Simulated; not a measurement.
# Ti3Al5Ni2: further runs on a relaxed guess, part 2 of 3

Aim: for this structure of Ti3Al5Ni2, compute bands, density of states and charges, tighten the relaxation and test it by its phonons.

DFT PBE, scalar-relativistic, plane waves, PAW. The steps go on from the part before.

## 3. A stricter relaxation, on the response runs' mesh and smearing

input.yaml reads:

```yaml
crystal:
  lattice:
    - [2.8531205435, 0.0, 0.0]
    - [0.0, 2.8531205435, 0.0]
    - [0.0, 0.0, 17.8751338224]
  atoms:
    - { symbol: Ti, position: [0.0, 0.0, 0.6130017922] }
    - { symbol: Ti, position: [0.0, 0.0, 0.0] }
    - { symbol: Ti, position: [0.0, 0.0, 0.3869982078] }
    - { symbol: Al, position: [0.5, 0.5, 0.7239459143] }
    - { symbol: Al, position: [0.5, 0.5, 0.8887836906] }
    - { symbol: Al, position: [0.5, 0.5, 0.1112163094] }
    - { symbol: Al, position: [0.5, 0.5, 0.2760540857] }
    - { symbol: Al, position: [0.5, 0.5, 0.5] }
    - { symbol: Ni, position: [0.0, 0.0, 0.8063116328] }
    - { symbol: Ni, position: [0.0, 0.0, 0.1936883672] }
basis:
  ecutwfc: 420
kpoints:
  mp_grid: { grid: [14, 14, 2] }
hamiltonian:
  xc: pbe
scf:
  occupations: { method: fermi_dirac, width: 0.15 }
output:
  forces: true
  stress: true
  eigenvalues: true
relax:
  adjacent_minimum: "off"
  f_tol: 0.001
  max_steps: 60
  cell: { stress_tol: 0.01 }
```

On the command line:

```
$ dft run input.yaml --threads 1 --pin off --max-ram 2560MiB --backend cpu --events-out ev --progress --plain --runs-dir out
```

The program printed:

```text
Warning: RAYON_NUM_THREADS=1 ignored (pool sized by the plan → 1); use --threads N
band count auto-derived: 57 (N_el = 87.0; filled up to band 44; 54 by the electrons, moments and atoms)
Engine: dft, aarch64-unknown-linux-gnu
Pseudopotentials: kind: paw
Pseudopotential: Ti, paw, valence charge 12, recommended cutoff 420 eV (normal), Ti.paw
Pseudopotential: Al, paw, valence charge 3, recommended cutoff 420 eV (normal), Al.paw
Pseudopotential: Ni, paw, valence charge 18, recommended cutoff 420 eV (normal), Ni.paw
Functional definition: PBE
  parameter kappa = 0.804
  parameter beta = 0.06672455060314922
  exchange = pbe_x(kappa = kappa, mu = beta*pi^2/3)
  correlation = pbe_c(beta = beta)
Crystal: 10 atoms, lattice volume = 145.509 Å³
Basis set: ecut = 420 eV, 2863 PW (Γ), exchange–correlation on 40×40×240 points (8 copies of the dense FFT grid, shifted against one another)
Bands: 57, of which v1, the nominal top of the filled ones, is band 44 counted from 1 (43 counted from 0)
Symmetry: 16 space group operations
Space group: P4/mmm (ITA 123), of the structure as read, at distance tolerance 5.3e-5 Å
k-points: 72 of 392
Non-local potential: Ti, projectors of the file, l = 0: 3, l = 1: 2, l = 2: 3, l = 3: 1
Non-local potential: Al, projectors of the file, l = 0: 2, l = 1: 2, l = 2: 1
Non-local potential: Ni, projectors of the file, l = 0: 3, l = 1: 2, l = 2: 3, l = 3: 1
PAW form: soft (Blöchl's): semilocal exchange-correlation on the pseudo side does not see the compensation charge
PAW one-centre angular grid: Ti, 590 points (default); XC on 64 Gauss nodes
PAW one-centre angular grid: Al, 110 points (default); XC on 64 Gauss nodes
PAW one-centre angular grid: Ni, 590 points (default); XC on 64 Gauss nodes
Initial density: superposition of atomic densities (neutral atoms: chi_scale 0, normalization atom), corrected by the library's trained network
Initial wavefunctions: pseudopotential atomic-orbital guess
Functional: x = pbe(κ = 0.804, μ = 0.2195149727645171), c = pbe(β = 0.06672455060314922)
SCF iter   1: F=—  HF=-21871.400305 eV  |F-HF|=—  |Δ(HF+E_count)|=         —  Δρ=1.06e-2  dr2=5.98e-1  ethr=1.77e-3  ⟨swp⟩=7.4  Hψ=16349  notcnv=0
preconditioner: auto → Kerker (q_TF=auto, 2.504 Å⁻¹)  [metal: Δε(μ)=0.015 eV  Ē_g=4.896 eV  σ=0.150 eV  W_gap=0.02  n_scr=42 (ndim 8)  ℏωp=21.1 eV  f_vac=0.000  D(μ)=6.07/eV (n_scr^D=50)]
SCF iter   2: F=—  HF=-21871.384292 eV  |F-HF|=—  |Δ(HF+E_count)|=   1.60e-2  Δρ=5.71e-3  dr2=2.21e-1  ethr=6.88e-4  ⟨swp⟩=1.0  Hψ=4754  notcnv=0
SCF iter   3: F=—  HF=-21871.375443 eV  |F-HF|=—  |Δ(HF+E_count)|=   8.85e-3  Δρ=9.04e-4  dr2=6.20e-3  ethr=2.55e-4  ⟨swp⟩=1.0  Hψ=4104  notcnv=0
SCF iter   4: F=—  HF=-21871.375158 eV  |F-HF|=—  |Δ(HF+E_count)|=   2.85e-4  Δρ=6.12e-4  dr2=1.11e-3  ethr=7.12e-6  ⟨swp⟩=2.0  Hψ=4818  notcnv=0
SCF iter   5: F=—  HF=-21871.375082 eV  |F-HF|=—  |Δ(HF+E_count)|=   7.64e-5  Δρ=2.76e-4  dr2=1.16e-4  ethr=1.27e-6  ⟨swp⟩=2.1  Hψ=5097  notcnv=0
SCF iter   6: F=—  HF=-21871.375069 eV  |F-HF|=—  |Δ(HF+E_count)|=   1.32e-5  Δρ=4.69e-5  dr2=2.02e-5  ethr=1.33e-7  ⟨swp⟩=2.0  Hψ=5040  notcnv=0
SCF iter   7: F=—  HF=-21871.375209 eV  |F-HF|=—  |Δ(HF+E_count)|=   1.40e-4  Δρ=1.37e-5  dr2=6.34e-7  ethr=2.32e-8  ⟨swp⟩=1.9  Hψ=4621  notcnv=0
SCF iter   8: F=-21871.375209 eV  HF=-21871.375209 eV  |F-HF|=2.17e-8  |Δ(HF+E_count)|=   5.52e-8  Δρ=2.94e-6  dr2=2.98e-8  ethr=1.15e-10  ⟨swp⟩=6.6  Hψ=16638  notcnv=0
SCF 1 converged in 8 iterations: F = -21871.375209 eV  dr2 = 2.98e-8
relax step   1: F+E_penalty+E_count = -21871.37520879 eV  Δ(F+E_penalty+E_count) = +0.000e0 eV  max|allowed force component| = 3.335e-2 eV/Å  Δτ_max = 0.0000 Å  P = +0.243 GPa  Ω = 145.509 Å³  (8 SCF iters, dr2 threshold 1.00e-7 eV, accepted)
Crystal: 10 atoms, lattice volume = 145.950 Å³
Basis set: ecut = 420 eV, 2879 PW (Γ), exchange–correlation on 40×40×240 points (8 copies of the dense FFT grid, shifted against one another)
Initial density: handed on by an earlier stage of this run
Initial wavefunctions: those handed on with the density
iter 1 solved again at ethr=9.99e-6 eV; its pass at ethr=3.10e-3 eV (dr2=8.69e-3 eV) is discarded
SCF iter   1: F=—  HF=-21871.376642 eV  |F-HF|=—  |Δ(HF+E_count)|=         —  Δρ=1.61e-3  dr2=8.40e-3  ethr=9.99e-6  ⟨swp⟩=2.5  Hψ=17623  notcnv=0
preconditioner: auto → Kerker (q_TF=auto, 2.503 Å⁻¹)  [metal: Δε(μ)=0.011 eV  Ē_g=4.972 eV  σ=0.150 eV  W_gap=0.02  n_scr=42 (ndim 8)  ℏωp=21.1 eV  f_vac=0.000  D(μ)=6.02/eV (n_scr^D=50)]
SCF iter   2: F=—  HF=-21871.376166 eV  |F-HF|=—  |Δ(HF+E_count)|=   4.75e-4  Δρ=6.26e-4  dr2=2.28e-3  ethr=9.66e-6  ⟨swp⟩=1.0  Hψ=4104  notcnv=0
SCF iter   3: F=—  HF=-21871.375904 eV  |F-HF|=—  |Δ(HF+E_count)|=   2.62e-4  Δρ=4.06e-4  dr2=2.92e-4  ethr=2.62e-6  ⟨swp⟩=1.6  Hψ=4425  notcnv=0
SCF iter   4: F=—  HF=-21871.376003 eV  |F-HF|=—  |Δ(HF+E_count)|=   9.88e-5  Δρ=1.19e-4  dr2=2.61e-5  ethr=3.36e-7  ⟨swp⟩=2.0  Hψ=5012  notcnv=0
SCF iter   5: F=—  HF=-21871.376000 eV  |F-HF|=—  |Δ(HF+E_count)|=   3.26e-6  Δρ=1.93e-5  dr2=1.48e-6  ethr=3.00e-8  ⟨swp⟩=2.1  Hψ=5313  notcnv=0
SCF iter   6: F=-21871.376000 eV  HF=-21871.376000 eV  |F-HF|=1.04e-7  |Δ(HF+E_count)|=   1.35e-7  Δρ=4.67e-6  dr2=1.01e-7  ethr=7.93e-10  ⟨swp⟩=6.2  Hψ=16086  notcnv=0
SCF 2 converged in 6 iterations: F = -21871.376000 eV  dr2 = 1.01e-7
relax step   2: F+E_penalty+E_count = -21871.37599967 eV  Δ(F+E_penalty+E_count) = -7.909e-4 eV  max|allowed force component| = 3.011e-2 eV/Å  Δτ_max = 0.0070 Å  P = -0.120 GPa  Ω = 145.950 Å³  energy of the carried Pulay correction = -1.362e-4 eV  (6 SCF iters, dr2 threshold 6.90e-7 eV, accepted)
Crystal: 10 atoms, lattice volume = 145.758 Å³
iter 1 solved again at ethr=5.93e-6 eV; its pass at ethr=3.10e-3 eV (dr2=5.16e-3 eV) is discarded
SCF iter   1: F=—  HF=-21871.376373 eV  |F-HF|=—  |Δ(HF+E_count)|=         —  Δρ=1.06e-3  dr2=5.12e-3  ethr=5.93e-6  ⟨swp⟩=1.0  Hψ=13654  notcnv=0
preconditioner: auto → Kerker (q_TF=auto, 2.503 Å⁻¹)  [metal: Δε(μ)=0.005 eV  Ē_g=4.962 eV  σ=0.150 eV  W_gap=0.01  n_scr=42 (ndim 8)  ℏωp=21.1 eV  f_vac=0.000  D(μ)=6.02/eV (n_scr^D=50)]
SCF iter   2: F=—  HF=-21871.376247 eV  |F-HF|=—  |Δ(HF+E_count)|=   1.26e-4  Δρ=4.01e-4  dr2=1.53e-3  ethr=5.88e-6  ⟨swp⟩=1.0  Hψ=4104  notcnv=0
SCF iter   3: F=—  HF=-21871.376182 eV  |F-HF|=—  |Δ(HF+E_count)|=   6.48e-5  Δρ=1.64e-4  dr2=1.67e-4  ethr=1.76e-6  ⟨swp⟩=1.0  Hψ=4104  notcnv=0
SCF iter   4: F=—  HF=-21871.376175 eV  |F-HF|=—  |Δ(HF+E_count)|=   6.75e-6  Δρ=6.13e-5  dr2=7.63e-6  ethr=1.92e-7  ⟨swp⟩=1.0  Hψ=4105  notcnv=0
SCF iter   5: F=—  HF=-21871.376300 eV  |F-HF|=—  |Δ(HF+E_count)|=   1.24e-4  Δρ=1.24e-5  dr2=6.48e-7  ethr=8.77e-9  ⟨swp⟩=2.0  Hψ=5736  notcnv=0
SCF iter   6: F=—  HF=-21871.376300 eV  |F-HF|=—  |Δ(HF+E_count)|=   2.71e-8  Δρ=2.75e-6  dr2=7.07e-8  ethr=7.45e-10  ⟨swp⟩=1.8  Hψ=5009  notcnv=0
SCF iter   7: F=-21871.376300 eV  HF=-21871.376300 eV  |F-HF|=2.16e-9  |Δ(HF+E_count)|=   5.62e-9  Δρ=9.00e-7  dr2=2.71e-9  ethr=6.51e-11  ⟨swp⟩=4.4  Hψ=12297  notcnv=0
SCF 3 converged in 7 iterations: F = -21871.376300 eV  dr2 = 2.71e-9
relax step   3: F+E_penalty+E_count = -21871.37629959 eV  Δ(F+E_penalty+E_count) = -2.999e-4 eV  max|allowed force component| = 5.263e-3 eV/Å  Δτ_max = 0.0033 Å  P = +0.032 GPa  Ω = 145.758 Å³  energy of the carried Pulay correction = -7.674e-5 eV  (7 SCF iters, dr2 threshold 5.66e-8 eV, accepted)
Crystal: 10 atoms, lattice volume = 145.786 Å³
Basis set: ecut = 420 eV, 2881 PW (Γ), exchange–correlation on 40×40×240 points (8 copies of the dense FFT grid, shifted against one another)
iter 1 solved again at ethr=1.37e-7 eV; its pass at ethr=3.10e-3 eV (dr2=1.19e-4 eV) is discarded
SCF iter   1: F=—  HF=-21871.376166 eV  |F-HF|=—  |Δ(HF+E_count)|=         —  Δρ=7.28e-5  dr2=1.19e-4  ethr=1.37e-7  ⟨swp⟩=1.0  Hψ=13663  notcnv=0
preconditioner: auto → Kerker (q_TF=auto, 2.503 Å⁻¹)  [metal: Δε(μ)=0.005 eV  Ē_g=4.966 eV  σ=0.150 eV  W_gap=0.01  n_scr=42 (ndim 8)  ℏωp=21.1 eV  f_vac=0.000  D(μ)=6.02/eV (n_scr^D=50)]
SCF iter   2: F=—  HF=-21871.376169 eV  |F-HF|=—  |Δ(HF+E_count)|=   2.60e-6  Δρ=3.93e-5  dr2=3.96e-5  ethr=1.37e-7  ⟨swp⟩=1.0  Hψ=4104  notcnv=0
SCF iter   3: F=—  HF=-21871.376300 eV  |F-HF|=—  |Δ(HF+E_count)|=   1.31e-4  Δρ=8.00e-6  dr2=3.82e-7  ethr=4.55e-8  ⟨swp⟩=1.0  Hψ=4104  notcnv=0
SCF iter   4: F=—  HF=-21871.376299 eV  |F-HF|=—  |Δ(HF+E_count)|=   6.01e-7  Δρ=4.24e-6  dr2=3.89e-8  ethr=4.39e-10  ⟨swp⟩=2.0  Hψ=5430  notcnv=0
SCF iter   5: F=—  HF=-21871.376299 eV  |F-HF|=—  |Δ(HF+E_count)|=   3.94e-9  Δρ=2.55e-6  dr2=2.00e-8  ethr=4.47e-11  ⟨swp⟩=2.0  Hψ=5375  notcnv=0
SCF iter   6: F=-21871.376299 eV  HF=-21871.376299 eV  |F-HF|=1.09e-9  |Δ(HF+E_count)|=  8.95e-10  Δρ=3.80e-7  dr2=1.16e-9  ethr=3.51e-12  ⟨swp⟩=3.0  Hψ=14694  notcnv=0
SCF 4 converged in 6 iterations: F = -21871.376299 eV  dr2 = 1.16e-9
relax step   4: F+E_penalty+E_count = -21871.37629946 eV  Δ(F+E_penalty+E_count) = +1.321e-7 eV  max|allowed force component| = 6.054e-4 eV/Å  Δτ_max = 0.0005 Å  P = +0.004 GPa  Ω = 145.786 Å³  energy of the carried Pulay correction = -8.555e-5 eV  (6 SCF iters, dr2 threshold 3.05e-9 eV, accepted)
Basis set: ecut = 420 eV, 2881 PW (Γ), exchange–correlation on 40×40×250 points (8 copies of the dense FFT grid, shifted against one another)
Initial wavefunctions: pseudopotential atomic-orbital guess (no wavefunctions were taken with the density)
iter 1 solved again at ethr=1.60e-6 eV; its pass at ethr=3.10e-3 eV (dr2=1.39e-3 eV) is discarded
SCF iter   1: F=—  HF=-21871.376126 eV  |F-HF|=—  |Δ(HF+E_count)|=         —  Δρ=1.26e-4  dr2=5.19e-7  ethr=1.60e-6  ⟨swp⟩=2.2  Hψ=24185  notcnv=0
eigensolver tolerance schedule: the retry pair's looser diagonalisation over-reported the residual by 2687.99 of it (diagonalisation noise at an unbounded share of the residual, at the tolerance the schedule requests for it); recorded, not acted on — ethr = c·dr2/N_el stays at c = 1.0e-1
preconditioner: auto → Kerker (q_TF=auto, 2.503 Å⁻¹)  [metal: Δε(μ)=0.005 eV  Ē_g=4.967 eV  σ=0.150 eV  W_gap=0.01  n_scr=42 (ndim 8)  ℏωp=21.1 eV  f_vac=0.000  D(μ)=6.02/eV (n_scr^D=50)]
SCF iter   2: F=—  HF=-21871.376362 eV  |F-HF|=—  |Δ(HF+E_count)|=   2.36e-4  Δρ=6.39e-5  dr2=1.26e-7  ethr=5.96e-10  ⟨swp⟩=2.2  Hψ=7544  notcnv=0
SCF iter   3: F=—  HF=-21871.376375 eV  |F-HF|=—  |Δ(HF+E_count)|=   1.26e-5  Δρ=4.46e-6  dr2=5.05e-9  ethr=1.45e-10  ⟨swp⟩=1.0  Hψ=4104  notcnv=0
SCF iter   4: F=—  HF=-21871.376375 eV  |F-HF|=—  |Δ(HF+E_count)|=   4.40e-8  Δρ=6.62e-7  dr2=5.35e-10  ethr=5.81e-12  ⟨swp⟩=2.0  Hψ=5438  notcnv=0
SCF iter   5: F=—  HF=-21871.376375 eV  |F-HF|=—  |Δ(HF+E_count)|=  4.22e-10  Δρ=2.03e-7  dr2=1.02e-10  ethr=1.00e-12  ⟨swp⟩=1.0  Hψ=4105  notcnv=0
SCF iter   6: F=—  HF=-21871.376375 eV  |F-HF|=—  |Δ(HF+E_count)|=  2.18e-11  Δρ=4.99e-8  dr2=1.94e-11  ethr=1.00e-12  ⟨swp⟩=1.0  Hψ=4104  notcnv=0
SCF iter   7: F=-21871.376375 eV  HF=-21871.376375 eV  |F-HF|=3.64e-12  |Δ(HF+E_count)|=    0.00e0  Δρ=1.46e-8  dr2=1.95e-12  ethr=1.00e-12  ⟨swp⟩=4.7  Hψ=14676  notcnv=0
SCF 5 converged in 7 iterations: F = -21871.376375 eV  dr2 = 1.95e-12
relax step   5: F+E_penalty+E_count = -21871.37637487 eV  Δ(F+E_penalty+E_count) = -7.541e-5 eV  max|allowed force component| = 5.832e-4 eV/Å  Δτ_max = 0.0000 Å  P = +0.004 GPa  Ω = 145.786 Å³  stress off target by 7.95e-3 GPa  SCF on the basis re-selected at this cell (its energy is not comparable with the rows above)  (7 SCF iters)
basis re-selected at this cell: Δ(F+E_penalty+E_count) = -7.541e-5 eV, ΔP = +0.001 GPa vs the last step (what re-selecting the basis moved, of the pressure what is left beyond the Pulay correction that the steps carried, after the strain that the cell walked since its last selection, with what the two solves' SCF thresholds leave and, on support functions, any second-order correction that the steps lacked; it is no measure of the basis error at this ecutwfc). The dense FFT grid was sized anew with the basis: this SCF ran on 20×20×125 points, the steps before it on 20×20×120, so part of this shift can come from that change (see relax.cell in the input reference). This SCF's stress stands 7.95e-3 GPa from its target on what of the cell is left free (relax.cell.stress_tol is 1.00e-2 GPa) and its largest allowed force component is 5.83e-4 eV/Å (relax.f_tol is 1.00e-3 eV/Å): within both
SCF converged after 7 iterations
Free energy (F): -21871.376375 eV
Harris-Foulkes:  -21871.376375 eV  (|F-HF|=3.64e-12)
Internal energy: -21870.918428 eV  (E = F + TS)
E sigma→0 (E₀):  -21871.147401 eV
Entropy (-TS):   -0.457947 eV (-45.795 meV/atom)
Fermi energy:    11.925134 eV
--- Per-component energies (eV) ---
  E_band       = -1210.898383
  E_kinetic    = 1510.386225
  E_local      = -14372.517791  (includes V_loc(G=0)·N_el)
  E_nonlocal   = 1352.703257
  E_hartree    = 6314.828547
  E_xc         = -665.380105
  E_vxc        = -735.560897  (∫ρ·V_xc dr)
  E_paw        = -8747.164849  (= ΣΔE_a)
  E_vpaw       = -1595.567479  (= ΣTr[D̂ρ^β])
  E_aug_tail   = 0.001330  (compensation charges beyond the density's cutoff)
  E_ewald      = -7263.775042
  E_smearing   = -0.457947  (= −TS)
  E_closure    = -0.000000  (closes the sum)
  Σ components = -21871.376375   (vs F -21871.376375, Δ=0.00e0)
--- Forces (eV/Å), atoms counted from 1 ---
  atom   1  Ti    -0.00000000     0.00000000     0.00034977
  atom   2  Ti    -0.00000000    -0.00000000     0.00000000
  atom   3  Ti    -0.00000000     0.00000000    -0.00034977
  atom   4  Al     0.00000000     0.00000000    -0.00058318
  atom   5  Al     0.00000000     0.00000000     0.00005370
  atom   6  Al     0.00000000     0.00000000    -0.00005370
  atom   7  Al     0.00000000     0.00000000     0.00058318
  atom   8  Al     0.00000000     0.00000000     0.00000000
  atom   9  Ni     0.00000000     0.00000000    -0.00001619
  atom  10  Ni     0.00000000     0.00000000     0.00001619
  max |Σ_I F_I| component: 1.08e-19 eV/Å
--- Stress (GPa, compression-positive) ---
        0.002525       0.000000       0.000000
        0.000000       0.002525       0.000000
        0.000000       0.000000       0.007953
  P = ⅓ Tr σ = 0.0043 GPa (0.043 kbar)
--- Band table (eV; the first three rows and the last of 72) ---
  k-point 0: bands = ["-91.3740", "-91.3740", "-51.8058", "-51.8058", "-51.7630", "-51.7630", "-51.7630", "-51.7630", "-44.7083", "-44.7080", "-44.6762", "-21.1165", "-21.1076", "-21.0834", "-20.6980", "-20.6980", "-20.6977", "-20.6977", "-20.6666", "-20.6666", "1.7097", "1.8692", "3.2209", "4.0631", "4.1981", "6.5967", "6.8465", "8.4534", "8.9504", "8.9530", "9.1281", "9.4916", "10.0675", "10.0675", "10.0705", "10.0705", "10.5226", "10.5226", "11.1029", "11.1658", "11.1806", "11.1941", "11.9034", "12.3269", "13.4648", "13.5842", "13.6981", "13.6981", "13.7989", "13.7989", "13.8901", "13.8901", "15.1100", "15.1177", "15.1396", "18.7338", "18.7664"]
  k-point 1: bands = ["-91.3740", "-91.3740", "-51.8058", "-51.8058", "-51.7630", "-51.7630", "-51.7630", "-51.7630", "-44.7083", "-44.7080", "-44.6762", "-21.1165", "-21.1076", "-21.0834", "-20.6980", "-20.6980", "-20.6977", "-20.6977", "-20.6666", "-20.6666", "1.7242", "1.8476", "3.3470", "3.6805", "4.5444", "6.1619", "7.4407", "8.1093", "8.9504", "8.9529", "9.1979", "9.4924", "10.0675", "10.0675", "10.0706", "10.0706", "10.5226", "10.5226", "11.1032", "11.1647", "11.1948", "11.4361", "11.6154", "12.3930", "13.4949", "13.5430", "13.6958", "13.6958", "13.8048", "13.8048", "13.8866", "13.8866", "15.1100", "15.1177", "15.1396", "18.8107", "18.8107"]
  k-point 2: bands = ["-91.3739", "-91.3739", "-51.8057", "-51.8057", "-51.7643", "-51.7643", "-51.7629", "-51.7629", "-44.7057", "-44.7054", "-44.6736", "-21.1137", "-21.1049", "-21.0807", "-20.7203", "-20.7199", "-20.6961", "-20.6958", "-20.6889", "-20.6647", "1.8060", "1.9632", "3.3160", "4.1450", "4.2776", "6.6829", "6.9340", "8.5095", "8.9616", "8.9642", "9.1754", "9.5373", "10.0218", "10.0554", "10.0744", "10.0774", "10.4850", "10.4850", "11.1340", "11.1423", "11.2104", "11.2430", "11.9124", "12.2789", "13.2715", "13.3068", "13.7197", "13.7804", "13.8193", "13.8197", "13.9085", "14.2344", "15.0129", "15.0248", "15.0435", "17.6447", "17.8783"]
  k-point 71: bands = ["-91.3708", "-91.3708", "-51.8014", "-51.8014", "-51.7864", "-51.7864", "-51.7864", "-51.7864", "-44.6052", "-44.6050", "-44.5730", "-21.0753", "-21.0753", "-21.0746", "-21.0746", "-21.0444", "-21.0444", "-21.0095", "-21.0039", "-20.9776", "7.2295", "7.2585", "8.4382", "8.4382", "8.5191", "8.5191", "8.8346", "9.0142", "9.2096", "9.4567", "9.4567", "9.5778", "9.6697", "9.8459", "9.8459", "10.2341", "10.2341", "11.0167", "11.0167", "11.5984", "11.5984", "11.6557", "11.6557", "11.8483", "12.1966", "12.8021", "13.3448", "13.3448", "13.7381", "13.7381", "13.8831", "13.9469", "14.2000", "14.3286", "14.7842", "15.3870", "15.4026"]
--- Relaxed structure (4 steps of the walk, 4 accepted, 1 SCFs on fresh bases) ---
  F+E_penalty+E_count = -21871.37637487 eV   max|allowed force component| = 5.832e-4 eV/Å   (the final SCF, on the basis selected at the relaxed cell)
  cell:  # Å, volume = 145.7862 Å³
    - [2.849564166038121, -1.6323656651104566e-36, 0.0]
    - [-1.6323656651104566e-36, 2.849564166038121, 0.0]
    - [0.0, 0.0, 17.953926276258436]
  atoms:
    - { symbol: Ti, position: [2.883362108038706e-35, -5.130261912622594e-36, 0.6126369340378386] }
    - { symbol: Ti, position: [8.925633960412451e-36, -3.6750671587370327e-37, 0.0] }
    - { symbol: Ti, position: [2.593311964568877e-35, -5.130261912622594e-36, 0.3873630659621612] }
    - { symbol: Al, position: [0.5, 0.5, 0.7238523277883736] }
    - { symbol: Al, position: [0.5, 0.5, 0.8886263563289701] }
    - { symbol: Al, position: [0.5, 0.5, 0.11137364367102973] }
    - { symbol: Al, position: [0.5, 0.5, 0.2761476722116262] }
    - { symbol: Al, position: [0.5, 0.5, 0.49999999999999994] }
    - { symbol: Ni, position: [-9.795784390821939e-36, 5.482936518887045e-36, 0.8061783429142606] }
    - { symbol: Ni, position: [-6.675108529035193e-35, 7.460551133454058e-36, 0.1938216570857392] }
```

Run time: 2.7 min. Hardware: 1 thread of Arm Neoverse V2, shared host; peak memory 0.71 GiB.

Relaxation path:

| step | E - E(step 1) (eV/cell) | largest force component (eV/Å) | pressure (GPa) | volume (Å³) |
| --- | --- | --- | --- | --- |
| 1 | 0.0000 | 0.0334 | 0.24 | 145.51 |
| 2 | -0.0008 | 0.0301 | -0.12 | 145.95 |
| 3 | -0.0011 | 0.0053 | 0.03 | 145.76 |
| 4 | -0.0011 | 0.0006 | 0.00 | 145.79 |
| 5 | -0.0012 | 0.0006 | 0.00 | 145.79 |

Step 1 is the start. Step 5 repeats the geometry before it on a plane-wave basis chosen anew for that cell, so its energy need not be comparable with the rows above.

|  | before | after | change |
| --- | --- | --- | --- |
| a (Å) | 2.853 | 2.850 | -0.1 % |
| b (Å) | 2.853 | 2.850 | -0.1 % |
| c (Å) | 17.875 | 17.954 | +0.4 % |
| volume (Å³/atom) | 14.55 | 14.58 | +0.2 % |
| shortest distance (Å) | 2.498 | 2.499 | +0.1 % |
| space group (0.01 Å) | P4/mmm | P4/mmm | same |

The run keeps the 16 symmetry operations of the start, so it could not have lowered the symmetry.

[end of part 2 of 3]
